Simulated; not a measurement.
# TaCuN2 (R-3m): one cell under locks on the spin (series 3)

What does it cost to force the spins of TaCuN2 (R-3m) into other sizes and orders? Cell and atoms stay fixed.

Computed with an electronic-structure code (DFT PBEsol+U (U_eff = 8 eV on Cu d, Ta d), plane waves, PAW, no spin–orbit coupling unless a run says so, unless a step's input says otherwise).

2 further runs of the same task are left out: 2 that didn't finish.

### 1 The system as given

Symmetry: R-3m, No. 166, trigonal system. Conventional cell: a = 3.136 Å, b = 3.136 Å, c = 17.438 Å, α = 90.00°, β = 90.00°, γ = 120.00°. Ta (site symmetry -3m) has 6 N at 1.99 Å as nearest neighbours. Around Cu (site symmetry -3m) lie 2 N at 2.08 Å. N (site symmetry 3m) is surrounded by 3 Ta at 1.99 Å and 1 Cu at 2.08 Å.

As a file:

```
CELL_PARAMETERS angstrom
1.56800 0.90529 5.81267
-1.56800 0.90529 5.81267
0.00000 -1.81057 5.81267
ATOMIC_POSITIONS crystal
Ta 0.50000 0.50000 0.50000
Cu 0.00000 0.00000 0.00000
N 0.11900 0.11900 0.11900
N 0.88100 0.88100 0.88100
```

The runs: site moments held (series factor 0.6; the input gives the size); ferrimagnetic site moments held at first, then free; total moment locked, 1.80 μB per cell; antiferromagnetic site moments held at first, then free.

An earlier series on this cell reached its lowest free state from «ferromagnetic start, free, symmetry kept, no search», perhaps among other starts (it ended without moments).

### 2 Site moments held (series factor 0.6; the input gives the size)

input.yaml reads:

```yaml
crystal:
  lattice:
    - [1.56800068, 0.90528562, 5.81266905]
    - [-1.56800068, 0.90528562, 5.81266905]
    - [0.0, -1.81057123, 5.81266905]
  atoms:
    - { symbol: Ta, position: [0.5, 0.5, 0.5], spin: 0.6 }
    - { symbol: Cu, position: [0.0, 0.0, 0.0], spin: 0.6 }
    - { symbol: "N", position: [0.119, 0.119, 0.119] }
    - { symbol: "N", position: [0.881, 0.881, 0.881] }
basis:
  ecutwfc: 420
  ecutrho_ratio: 4
kpoints:
  mp_grid: { grid: [7, 7, 7] }
hamiltonian:
  xc: pbesol
  hubbard:
    sites: [{ site: 0, l: d, u_eff: 8.0 }, { site: 1, l: d, u_eff: 8.0 }]
scf:
  occupations: { method: gaussian, width: 0.05 }
  lower_state_search: "off"
  max_iter: 150
output:
  forces: true
  stress: true
  eigenvalues: true
  populations: true
  hubbard: { sites: [{ site: 0, l: d }, { site: 1, l: d }] }
magnetization:
  spin_polarized: true
  spin_locking: { lock_spins: true }
```

The lock stays on to the end, so the result is a constrained state.

Started as:

```sh
$ dft run input.yaml --threads 2 --pin off --max-ram 3072MiB --backend cpu --events-out ev --progress --plain --runs-dir out
```

Output:

```text
Warning: output.stress: scf.convergence.dr2_threshold = 1e-7 eV (the SCF's general default) is looser than the 4e-10 eV advised for a printed stress (1e-10 eV for each atom of the cell: 4). What an SCF threshold leaves in a stress goes as its square root, and in the free energy as the threshold itself, and one threshold admits the most on a small cell: of the crystals measured, under no hybrid functional and no lock of the moments, on runs that ended without the residual-converged pass, on stresses that held no estimate of that error, the worst erred by over 100 MPa in a component at 1e-7 eV an atom and by under 5 at 1e-10. Set scf.convergence.dr2_threshold to 4e-10 eV or tighter. The threshold is an SCF's pass mark: one that does not reach it within its budget of iterations ends unconverged, or closes short of it on a stop that the run arms, and scf.convergence.dr2_threshold's page says what that costs each kind of run
Warning: output.stress: the lock of the moments that magnetization.spin_locking holds to the close lets an SCF meet its threshold on dr2 anywhere within the lock's freeze window, and the stress can move with the moments there: no threshold on dr2 bounds that. The window is the square root of the freeze energy over magnetization.spin_locking.lambda. Set magnetization.spin_locking.freeze_energy_tol to 1e-7 of magnetization.spin_locking.lambda or tighter (1e-7 eV at magnetization.spin_locking.lambda's default), and hold the SCF's own gates tight with it: the threshold on dr2 and, on a non-collinear run, whose gate on the magnetisation can be let go, scf.convergence.magnetization_residual_energy_tol, under 2e-7 eV over the cell's volume in cubic angstroms (a run under these bars is not thereby shown to hold its stress)
Warning: RAYON_NUM_THREADS=2 ignored (pool sized by the plan → 2); use --threads N
basis.fft_grid_basis auto: the FFT boxes are laid along the combinations [[1, 0, -1], [0, 1, -1], [0, 0, 1]] of the cell's own vectors, 3.136, 3.136 and 6.088 Å long. The dense box has 24×24×45 points. Along the cell's own vectors, as sized, it would have 45×45×45, 3.52 times as many. Of the 12 symmetry operations that the crystal satisfies within crystal.symmetry.tolerance (time reversal apart; of a slab, those that keep its plane) the dense box along the cell's own vectors carries 12, and the one as laid loses 8 of those. basis.fft_grid_basis: typed keeps the cell's own vectors: state it where this run's energies or levels are differenced outside the engine with another run's, or held beside a run that keeps those vectors.
Ta: projections on atomic orbitals take those of the free atom [Kr 4d10 4f14] 5s2 5p6 5d3 6s2, of charge +0.00 (hamiltonian.pseudopotentials.projection_atoms); the dataset's partial waves leave at most 6.0e-5 of an orbital's norm unspanned inside its sphere
Cu: projections on atomic orbitals take those of the free atom [Ne] 3s2 3p6 3d10 4s1, of charge +0.00 (hamiltonian.pseudopotentials.projection_atoms); the dataset's partial waves leave at most 2.0e-6 of an orbital's norm unspanned inside its sphere
N: projections on atomic orbitals take those of the free atom [He] 2s2 2p3, of charge +0.00 (hamiltonian.pseudopotentials.projection_atoms); the dataset's partial waves leave at most 9.3e-9 of an orbital's norm unspanned inside its sphere
Engine: dft, aarch64-unknown-linux-gnu
Pseudopotentials: kind: paw
Pseudopotential: Ta, paw, valence charge 13, recommended cutoff 420 eV (normal), Ta.paw
Pseudopotential: Cu, paw, valence charge 19, recommended cutoff 420 eV (normal), Cu.paw
Pseudopotential: N, paw, valence charge 5, recommended cutoff 420 eV (normal), N.paw
Functional definition: PBEsol
  exchange = pbesol_x
  correlation = pbesol_c
Crystal: 4 atoms, lattice volume = 49.506 Å³
Basis set: ecut = 420 eV, 973 PW (Γ), FFT grids on a1−a3, a2−a3, a3, exchange–correlation on 48×48×90 points (8 copies of the dense FFT grid, shifted against one another)
Bands: 26, of which v1, the nominal top of the filled ones, is band 21 counted from 1 (20 counted from 0)
Symmetry: 12 space group operations
Space group: R-3m (ITA 166), of the structure as read, at distance tolerance 3.7e-5 Å
Magnetic group: BNS 166.97 (UNI 1327), of the structure as read, at distance tolerance 3.7e-5 Å
k-points: 44 of 343
Non-local potential: Ta, projectors of the file, l = 0: 3, l = 1: 2, l = 2: 2, l = 3: 1
Non-local potential: Cu, projectors of the file, l = 0: 3, l = 1: 2, l = 2: 3, l = 3: 1
Non-local potential: N, projectors of the file, l = 0: 2, l = 1: 2, l = 2: 1
PAW form: soft (Blöchl's): semilocal exchange-correlation on the pseudo side does not see the compensation charge
PAW frozen core: Ta, regenerated for the run's functional, and the local potential with it (the file was generated under x = pbe(κ = 0.804, μ = 0.2195149727645171), c = pbe(β = 0.06672455060314922))
PAW frozen core: Cu, regenerated for the run's functional, and the local potential with it (the file was generated under x = pbe(κ = 0.804, μ = 0.2195149727645171), c = pbe(β = 0.06672455060314922))
PAW frozen core: N, regenerated for the run's functional, and the local potential with it (the file was generated under x = pbe(κ = 0.804, μ = 0.2195149727645171), c = pbe(β = 0.06672455060314922))
PAW one-centre angular grid: Ta, 590 points (default); XC on 64 Gauss nodes
PAW one-centre angular grid: Cu, 590 points (default); XC on 64 Gauss nodes
PAW one-centre angular grid: N, 110 points (default); XC on 64 Gauss nodes
Initial density: superposition of atomic densities (chi_scale 0.1, normalization cell, long waves kept (reshape's long-wave potential 0.09 eV rms))
Starting moments: Σ|m| = 1.2 μB on 2 of 4 sites
Initial wavefunctions: pseudopotential atomic-orbital guess
Functional: x = pbesol(κ = 0.804, μ = 0.12345679012345678), c = pbesol(β = 0.046)
SCF iter   1: F=-17138.417887 eV  HF=-17145.856167 eV  |F-HF|=7.44e0  |Δ(HF+E_count)|=         —  Δρ=8.24e-2 (↑8.24e-2 ↓7.25e-2)  dr2=9.63e0  dr2_m=7.14e-1  M=0.000 μB ∫|m|=0.423 μB  β_m=0.30  ethr=3.10e-3  ⟨swp⟩=6.0  Hψ=8856  notcnv=0
preconditioner: auto → none  [insulator: Δε(μ)=2.231 eV  Ē_g=10.463 eV  σ=0.050 eV  W_gap=1.00  n_scr=16 (ndim 8)  ℏωp=26.9 eV  f_vac=0.000  D(μ)=0.00/eV (n_scr^D=0)  ε∞_Penn≈7.6]
SCF iter   2: F=-17143.580080 eV  HF=-17143.629846 eV  |F-HF|=4.98e-2  |Δ(HF+E_count)|=    2.23e0  Δρ=3.98e-2 (↑3.17e-2 ↓3.98e-2)  dr2=5.96e-1  dr2_m=3.26e-1  M=0.000 μB ∫|m|=0.514 μB  β_m=0.32  ethr=3.10e-3  ⟨swp⟩=3.0  Hψ=4846  notcnv=0  defer=88
SCF iter   3: F=-17143.768245 eV  HF=-17143.717642 eV  |F-HF|=5.06e-2  |Δ(HF+E_count)|=   8.78e-2  Δρ=2.70e-2 (↑2.70e-2 ↓1.87e-2)  dr2=2.48e-1  dr2_m=1.11e-1  M=0.000 μB ∫|m|=0.580 μB  β_m=0.45  ethr=1.42e-3  ⟨swp⟩=2.0  Hψ=4043  notcnv=0  defer=88
SCF iter   4: F=-17143.772483 eV  HF=-17143.975658 eV  |F-HF|=2.03e-1  |Δ(HF+E_count)|=   2.58e-1  Δρ=1.54e-2 (↑8.38e-3 ↓1.54e-2)  dr2=1.90e-1  dr2_m=1.21e-2  M=0.000 μB ∫|m|=0.587 μB  β_m=0.41  ethr=5.90e-4  ⟨swp⟩=2.5  Hψ=4555  notcnv=0  defer=88
SCF iter   5: F=-17144.039614 eV  HF=-17144.035923 eV  |F-HF|=3.69e-3  |Δ(HF+E_count)|=   6.03e-2  Δρ=3.03e-3 (↑1.99e-3 ↓3.03e-3)  dr2=3.27e-3  dr2_m=1.39e-3  M=0.000 μB ∫|m|=0.635 μB  β_m=0.52  ethr=4.53e-4  ⟨swp⟩=2.0  Hψ=4038  notcnv=0  defer=88
SCF iter   6: F=-17144.034479 eV  HF=-17144.034571 eV  |F-HF|=9.17e-5  |Δ(HF+E_count)|=   1.35e-3  Δρ=1.25e-3 (↑1.25e-3 ↓9.25e-4)  dr2=1.68e-3  dr2_m=2.62e-4  M=0.000 μB ∫|m|=0.632 μB  β_m=0.55  ethr=7.79e-6  ⟨swp⟩=2.0  Hψ=3670  notcnv=0  defer=88
SCF iter   7: F=-17144.030342 eV  HF=-17144.030297 eV  |F-HF|=4.49e-5  |Δ(HF+E_count)|=   4.27e-3  Δρ=3.19e-4 (↑3.19e-4 ↓1.96e-4)  dr2=3.27e-5  dr2_m=1.95e-5  M=0.000 μB ∫|m|=0.628 μB  β_m=0.64  ethr=4.01e-6  ⟨swp⟩=2.0  Hψ=3316  notcnv=0  defer=88
SCF iter   8: F=-17144.030164 eV  HF=-17144.030161 eV  |F-HF|=3.03e-6  |Δ(HF+E_count)|=   1.36e-4  Δρ=1.32e-4 (↑1.32e-4 ↓1.12e-4)  dr2=5.84e-6  dr2_m=5.60e-6  M=0.000 μB ∫|m|=0.626 μB  β_m=0.82  ethr=7.78e-8  ⟨swp⟩=2.9  Hψ=4394  notcnv=0  defer=88
SCF iter   9: F=-17144.030501 eV  HF=-17144.030501 eV  |F-HF|=1.79e-8  |Δ(HF+E_count)|=   3.40e-4  Δρ=3.40e-5 (↑3.40e-5 ↓2.34e-5)  dr2=4.88e-7  dr2_m=3.00e-7  M=0.000 μB ∫|m|=0.624 μB  β_m=0.91  ethr=1.39e-8  ⟨swp⟩=2.1  Hψ=3561  notcnv=0  defer=88
SCF iter  10: F=-17144.030725 eV  HF=-17144.030725 eV  |F-HF|=5.30e-8  |Δ(HF+E_count)|=   2.24e-4  Δρ=1.31e-5 (↑5.57e-6 ↓1.31e-5)  dr2=1.11e-7  dr2_m=2.50e-8  M=0.000 μB ∫|m|=0.624 μB  β_m=0.94  ethr=2.38e-10  ⟨swp⟩=11.0  Hψ=10791  notcnv=0
[... 1 line left out ...]
Constraint outer step 1 at iter 11: max|Δm| = 4.90e-1 μB  λ_eff = 1.000 eV/μB²  [c0 t0: gradient δμ = -9.803e-1 eV/μB]
[... 4 lines left out ...]
Constraint outer step 2 at iter 14: max|Δm| = 4.18e-1 μB  λ_eff = 1.000 eV/μB²  [c0 t0: clipped δμ = -3.347e0 eV/μB]
[... 17 lines left out ...]
Constraint outer step 3 at iter 30: max|Δm| = 2.13e-1 μB  λ_eff = 1.000 eV/μB²  [c0 t1: secant δμ = +1.073e0 eV/μB]
[... 15 lines left out ...]
Constraint outer step 4 at iter 44: max|Δm| = 9.49e-2 μB  λ_eff = 1.000 eV/μB²  [c0 t1: secant δμ = -3.302e-1 eV/μB]
[... 12 lines left out ...]
Constraint outer step 5 at iter 55: max|Δm| = 1.08e-2 μB  λ_eff = 1.000 eV/μB²  [c0 t0: secant δμ = -3.482e-2 eV/μB]
[... 1 line left out ...]
SCF iter  56: F=-17141.516026 eV  HF=-17141.516113 eV  |F-HF|=8.72e-5  |Δ(HF+E_count)|=         —  Δρ=8.48e-4 (↑3.94e-4 ↓8.48e-4)  dr2=1.80e-4  dr2_m=1.42e-4  M=0.358 μB ∫|m|=2.810 μB  β_m=0.68  ethr=6.76e-8  ⟨swp⟩=3.2  Hψ=4434  notcnv=0  defer=76
SCF iter  57: F=-17141.515962 eV  HF=-17141.517339 eV  |F-HF|=1.38e-3  |Δ(HF+E_count)|=   1.23e-3  Δρ=1.32e-3 (↑5.07e-4 ↓1.32e-3)  dr2=1.32e-3  dr2_m=8.66e-5  M=0.366 μB ∫|m|=2.819 μB  β_m=0.48  ethr=4.29e-7  ⟨swp⟩=2.0  Hψ=4149  notcnv=0  defer=76  recentre
SCF iter  58: F=-17141.512636 eV  HF=-17141.513020 eV  |F-HF|=3.84e-4  |Δ(HF+E_count)|=   4.32e-3  Δρ=8.85e-4 (↑1.99e-4 ↓8.85e-4)  dr2=4.56e-4  dr2_m=9.22e-5  M=0.354 μB ∫|m|=2.809 μB  β_m=0.37  ethr=4.29e-7  ⟨swp⟩=2.0  Hψ=4274  notcnv=0  defer=75
SCF iter  59: F=-17141.514340 eV  HF=-17141.514336 eV  |F-HF|=4.07e-6  |Δ(HF+E_count)|=   1.32e-3  Δρ=1.28e-4 (↑9.45e-5 ↓1.28e-4)  dr2=2.82e-6  dr2_m=4.77e-6  M=0.359 μB ∫|m|=2.813 μB  β_m=0.40  ethr=4.29e-7  ⟨swp⟩=2.0  Hψ=3087  notcnv=0  defer=73
SCF iter  60: F=-17141.513382 eV  HF=-17141.513380 eV  |F-HF|=1.24e-6  |Δ(HF+E_count)|=   9.56e-4  Δρ=4.46e-5 (↑4.46e-5 ↓2.80e-5)  dr2=2.17e-7  dr2_m=5.37e-7  M=0.359 μB ∫|m|=2.814 μB  β_m=0.70  ethr=6.73e-9  ⟨swp⟩=2.0  Hψ=3685  notcnv=0  defer=73
SCF iter  61: F=-17141.512452 eV  HF=-17141.512454 eV  |F-HF|=1.72e-6  |Δ(HF+E_count)|=   9.27e-4  Δρ=3.35e-5 (↑2.71e-5 ↓3.35e-5)  dr2=2.08e-6  dr2_m=3.28e-8  M=0.359 μB ∫|m|=2.815 μB  β_m=0.70  ethr=5.17e-10  ⟨swp⟩=3.0  Hψ=4458  notcnv=0  defer=73
SCF iter  62: F=-17141.512293 eV  HF=-17141.512293 eV  |F-HF|=8.87e-9  |Δ(HF+E_count)|=   1.60e-4  Δρ=6.73e-6 (↑3.99e-6 ↓6.73e-6)  dr2=1.10e-8  dr2_m=9.37e-9  M=0.359 μB ∫|m|=2.815 μB  β_m=0.75  ethr=2.38e-10  ⟨swp⟩=7.6  Hψ=10401  notcnv=0
iter 63 did not close the SCF: its close was put off for a magnetic moment that had not settled (scf_convergence_deferred on its scf_iter line)
SCF iter  63: F=-17141.512295 eV  HF=-17141.512295 eV  |F-HF|=1.12e-8  |Δ(HF+E_count)|=   2.17e-6  Δρ=6.34e-6 (↑2.43e-6 ↓6.34e-6)  dr2=2.47e-8  dr2_m=5.62e-9  M=0.359 μB ∫|m|=2.815 μB  β_m=0.87  ethr=2.61e-11  ⟨swp⟩=2.0  Hψ=7228  notcnv=0
SCF iter  64: F=-17141.512240 eV  HF=-17141.512240 eV  |F-HF|=2.74e-8  |Δ(HF+E_count)|=   5.56e-5  Δρ=7.11e-6 (↑1.71e-6 ↓7.11e-6)  dr2=3.42e-8  dr2_m=4.64e-9  M=0.359 μB ∫|m|=2.815 μB  ethr=2.61e-11  ⟨swp⟩=2.0  Hψ=7044  notcnv=0
SCF 1 converged in 64 iterations: F = -17141.512240 eV  dr2 = 3.42e-8
this state was not tested for a lower state beside it, because a magnetisation constraint still acts at the end of the SCF (magnetization_constraint; see scf.lower_state_search)
SCF converged after 64 iterations
Magnetization: 0.3588 μB (21.1794 up, 20.8206 down)
Absolute magnetization: 2.8181 μB (∫|ρ↑−ρ↓|, with the PAW one-centre terms)
Spin contamination: 0.5202 ħ² per cell (⟨S²⟩ above its minimum at these occupations)
Per-site moments (μB) at R_I (Å): [(0.5932145805599421, 0.8218052957907437), (0.6050624978835377, 0.8559881759756249), (-0.4309864756909593, 0.8218052957907439), (-0.43098647569095905, 0.8218052957907437)]
--- Magnetisation constraints (ε_frz = 1.0e-4 eV) ---
  site  kind      target   achieved (μB)  |Δ|max (μB)  g (eV/μB)  λ_eff  esc  ok   flags
  0     per_site  +0.6000  +0.5932        6.79e-3      -4.62e0    1.000  0    yes
  1     per_site  +0.6000  +0.6051        5.06e-3      -3.03e0    1.000  0    yes
Free energy (F): -17141.512240 eV
Harris-Foulkes:  -17141.512240 eV  (|F-HF|=2.74e-8)
Internal energy: -17141.510316 eV  (E = F + TS)
E sigma→0 (E₀):  -17141.511278 eV
Entropy (-TS):   -0.001924 eV (-0.481 meV/atom)
Fermi energy:    13.210684 eV
--- Per-component energies (eV) ---
  E_band       = -611.274056
  E_kinetic    = 938.729271
  E_local      = -6063.657122  (includes V_loc(G=0)·N_el)
  E_nonlocal   = 506.653128
  E_hartree    = 2563.405593
  E_xc         = -425.509324
  E_vxc        = -471.595302  (∫ρ·V_xc dr)
  E_hubbard    = 8.827320  (on-site DFT+U / exact-exchange correction)
  E_vhub       = -33.301338  (the Hubbard potential's part of the band-sum identity)
  E_paw        = -10148.873958  (= ΣΔE_a)
  E_vpaw       = -610.349908  (= ΣTr[D̂ρ^β])
  E_aug_tail   = 0.000494  (compensation charges beyond the density's cutoff)
  E_constr_dc  = -4.577235  (∫m·b dr)
  E_ewald      = -4521.561603
  E_core_change = 0.476046  (= ΣΔE_core)
  E_smearing   = -0.001924  (= −TS)
  E_closure    = -0.000161  (closes the sum)
  E_penalty    = 0.016106  (constraint; not in F)
  Σ components = -17141.512240   (vs F -17141.512240, Δ=0.00e0)
--- Forces (eV/Å), atoms counted from 1 ---
  atom   1  Ta    -0.00000000    -0.00000000    -0.00000000
  atom   2  Cu    -0.00000000    -0.00000000    -0.00000000
  atom   3  N      0.00000000    -0.00000000    -6.63295015
  atom   4  N      0.00000000     0.00000000     6.63295015
  max |Σ_I F_I| component: 1.78e-15 eV/Å
--- Stress (GPa, compression-positive) ---
       38.559690       0.000000       0.000000
        0.000000      38.559690      -0.000000
        0.000000      -0.000000      11.817434
  P = ⅓ Tr σ = 29.6456 GPa (296.456 kbar)
--- Band table (eV; the first three rows and the last of 88) ---
  k-point 0 ↑: bands = ["-102.6431", "-60.4708", "-59.9739", "-59.9739", "-59.6990", "-26.0311", "-25.7616", "-25.7616", "-3.7803", "0.4308", "2.6522", "3.5072", "3.5072", "3.5373", "3.5373", "5.8249", "5.8249", "6.0350", "10.5629", "12.2127", "12.2127", "12.7043", "12.7043", "12.9114", "16.7219", "20.7205"]
  k-point 1 ↑: bands = ["-102.6432", "-60.4708", "-59.9748", "-59.9741", "-59.6976", "-26.0163", "-25.8689", "-25.7856", "-3.3485", "-0.1102", "2.7246", "3.4331", "3.5065", "3.5071", "3.5963", "6.1584", "6.2178", "6.4538", "10.1034", "11.0130", "11.4926", "13.0158", "13.8153", "14.0924", "16.9489", "19.5668"]
  k-point 2 ↑: bands = ["-102.6441", "-60.4707", "-59.9767", "-59.9747", "-59.6869", "-26.1085", "-25.9808", "-25.8394", "-2.3677", "-0.9120", "2.9108", "3.2952", "3.4399", "3.4980", "3.7376", "6.4789", "6.8486", "7.6040", "8.6994", "10.3877", "12.0635", "13.5465", "14.6981", "14.9856", "16.3954", "18.5733"]
  k-point 43 ↓: bands = ["-95.7709", "-53.4500", "-53.2709", "-53.2699", "-50.6429", "-17.9478", "-17.7966", "-17.6176", "-3.2024", "-0.2888", "6.9966", "7.8325", "7.9245", "9.1131", "9.3319", "9.3407", "9.6007", "9.6897", "10.7510", "11.7953", "12.2895", "15.8362", "18.8795", "19.8322", "19.9201", "21.8199"]
Occupation matrices written to <dir>
--- Löwdin populations: 4 sites ---
  site symbol       q [e]    m [muB]
     0     Ta     11.5589     1.0890
     1     Cu     18.4441     0.3139
     2      N      5.8802    -0.5321
     3      N      5.8802    -0.5321
  spilling = 0.005634 (of n_electrons = 42.000000)
--- Occupation matrices: 2 shells (run DFT+U table (all-electron-ortho-atomic); ε = 5.90e-3) ---
  Ta0 d_5D: site group D3d (-3m)
  Ta0 d_5D up     Tr n = 2.0976  λ = 0.233 0.389 0.389 0.543 0.543  [z2 1.00 A1g(1.00) | 2× x2-y2 0.46 Eg(1.00) | 2× xz 0.46 Eg(1.00)]
  Ta0 d_5D dn     Tr n = 1.0281  λ = 0.126 0.139 0.139 0.312 0.312  [z2 1.00 A1g(1.00) | 2× xz 0.25 Eg(1.00) | 2× x2-y2 0.25 Eg(1.00)]
  Cu1 d_3D: site group D3d (-3m)
  Cu1 d_3D up     Tr n = 4.9735  λ = 0.986 0.997 0.997 0.997 0.997  [z2 1.00 A1g(1.00) | 4× xz 0.25 Eg(1.00)]
  Cu1 d_3D dn     Tr n = 4.6398  λ = 0.671 0.989 0.989 0.996 0.996  [z2 1.00 A1g(1.00) | 2× x2-y2 0.49 Eg(1.00) | 2× xz 0.49 Eg(1.00)]
  Tr n, λ and their labels are of the run-group-symmetrised matrices; stabiliser: 12 of 24 elements of G0×{1,Θ} (closed), max defect 4.7e-15 at τ = 1.3e-3
```

Wall time 22 s (2 threads of Arm Neoverse V2, shared host); peak memory 0.52 GiB.

Result: no gap, pressure 29.6 GPa, moments in spheres Ta 0.59; Cu 0.61; N -0.43 μB, largest force component 6.63 eV/Å, 12 symmetry operations imposed.

How the shells are filled (orbitals counted by the eigenvalues of the occupation matrices):

| shell | channel | electrons | over 0.8 | 0.2 to 0.8 | under 0.2 |
| --- | --- | --- | --- | --- | --- |
| Ta 5d (atom 1) | up | 2.10 | 0 | 5 | 0 |
| Ta 5d (atom 1) | down | 1.03 | 0 | 2 | 3 |
| Cu 3d (atom 2) | up | 4.97 | 5 | 0 | 0 |
| Cu 3d (atom 2) | down | 4.64 | 4 | 1 | 0 |

[end of part 1 of 4]
